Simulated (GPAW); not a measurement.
**TeAs2: equation of state with LDA**

The system is TeAs2.

```
CELL_PARAMETERS angstrom
-3.55645 3.55645 2.94052
3.55645 -3.55645 2.94052
3.55645 3.55645 -2.94052
ATOMIC_POSITIONS crystal
Te 0.00000 0.00000 0.00000
Te 0.75000 0.25000 0.50000
As 0.87500 0.62500 0.25000
As 0.37500 0.62500 0.75000
As 0.37500 0.12500 0.75000
As 0.37500 0.62500 0.25000
```

The cell comes from a database or a generator and needn't be the stable form of this composition.

```yaml
Program: GPAW 26.7.0
Task: equation of state
Functional: LDA
Potentials_or_basis: the program's PAW data sets (release 1.2.1) made for this functional
Cutoff: 600 eV
Basis: pw
k_mesh: 5 × 5 × 5
Occupations: fermi-dirac, width 0.05 eV
Spin: no spin polarisation
Maxiter: 150
Eos_scales: "[0.94, 0.96, 0.98, 1.0, 1.02, 1.04, 1.06]"
```

```
Equilibrium volume                        : 22.98 Å³/atom (rough: see the caveat)
Bulk modulus at fixed shape and positions : 77 GPa (rough)
```

Energy against volume, from the lowest point:
```
volume (Å³/atom)  energy (meV/atom)
          23.307               0.00
          23.803               5.49
          24.299              15.21
          24.795              28.67
          25.291              45.45
          25.787              65.17
          26.283              87.52
```

Wall time 6 min on 1 thread of Arm Neoverse V2, with other jobs on the host, peak memory 0.49 GiB.

Caveat: the minimum lies near or beyond the end of the volumes run; the cell was scaled at fixed shape and fractional positions, which overstates the stiffness of a crystal with free parameters, most of all of layers and chains. Spin-orbit coupling is left out, which matters for the levels of Te.
